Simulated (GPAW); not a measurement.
TiOs:

```
Os Ti
1.0
     3.08000    0.00000    0.00000
     0.00000    3.08000    0.00000
     0.00000    0.00000    3.08000
Os Ti
1 1
Direct
  0.00000 0.00000 0.00000
  0.50000 0.50000 0.50000
```

| Property | Result |
| --- | --- |
| Program | GPAW 26.7.0 |
| Task | relaxation of cell and atoms |
| Functional | PBEsol |
| Potentials or basis | PAW data sets generated in the run's folder for this functional |
| Cutoff | 600 eV |
| Basis | pw |
| k mesh | 7 × 7 × 7 |
| Occupations | fermi-dirac, width 0.05 eV |
| Spin | no spin polarisation |

At the start: pressure -4.4 GPa; volume 14.61 Å³/atom.

Q: Where does the relaxation end?

A: Over 3 steps the energy falls by 2.4 meV/atom and the volume is 14.36 Å³/atom (-1.7 %); space group Pm-3m (No. 221, to 0.05 Å).

Step by step:
```csv
step,energy change (eV),largest force (eV/Å),pressure (GPa),volume (Å³)
1,0.0000,0.0000,-4.38,29.22
2,-0.0039,0.0000,-2.20,28.97
3,-0.0048,0.0000,0.04,28.72
```

Final structure:
```
Os Ti
1.0
     3.06253    0.00000    0.00000
     0.00000    3.06253    0.00000
     0.00000    0.00000    3.06253
Os Ti
1 1
Cartesian
  0.0000 0.0000 0.0000
  1.5313 1.5313 1.5313
```

Caveat: the real-space grid changes only in steps as the cell moves.

Time and hardware: the PBEsol cell relaxation behind this (2 atoms in its input) took 32 s (wall time) on one thread of Arm Neoverse V2. The host was shared with other jobs.
